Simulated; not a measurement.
**Pb³⁺ in [Xe] 4f14 5d10 6s1: an all-electron calculation**

What are the levels of the lead ion Pb3+, how large are its shells, and how does its energy divide?

Program: a radial shooting solver on a logarithmic mesh, Libxc functionals. Level of theory: scalar-relativistic Kohn-Sham, PBEsol, spin-polarised, spherical densities, finite nucleus; open shells are filled with parallel spins first. These are calculated values, not measurements, unless marked.

## Step 1: The atom as given

```
element            : lead (Z = 82)
charge             : +3
electrons          : 79
configuration      : [Xe] 4f14 5d10 6s1
nuclear rms radius : 5.5012 fm
```

The outer shells:

Pb³⁺
```
[Xe] core
4f [↑↓][↑↓][↑↓][↑↓][↑↓][↑↓][↑↓]
5d [↑↓][↑↓][↑↓][↑↓][↑↓]
6s [↑ ]
```

## Step 2: Self-consistent calculation

Settings of this run:

```text
Z 82
configuration [Xe] 4f14 5d10 6s1
relativity scalar-relativistic
functional pbe_sol,pbe_sol
spin polarised
nucleus finite rms 5.5012 fm
c 137.035999084
```

The run is started by

```bash
$ python run_ks.py task.json out
```

This one command runs every case of the session in turn.

**Question.** What will this run give?

**Answer**, as computed:

| quantity | value |
| --- | --- |
| total energy | -20868.5589 hartree |
| exchange-correlation share of it | 1.82 % |
| −T/E | 1.1293 |
| highest occupied level | 6s up, -38.034 eV |
| most extended occupied level | 6s up, <r> = 2.09 bohr |
| radius at density 0.001 e/bohr³ | 3.37 bohr |
| maxima of the radial density | 4 |
| ionisation energy, NIST | 42.333 (exp.) eV |

What this shows: 6 principal shells are occupied and 4 maxima appear in the radial density; where shells overlap, one shows as a shoulder or not at all. −T/E is 1.129: with relativity the kinetic term as defined here no longer equals −E. The top level binds by 38.034 eV, 90 % of the NIST ionisation energy of 42.333 eV; the potential of a semilocal functional falls off too fast, so its top eigenvalue is too shallow. 

**Sources of the measured values.**

From NIST: ionisation energy of Pb³⁺ 42.3326 eV.

Run time: the run behind this needed 0.36 s (wall time) on one thread (processor not recorded).
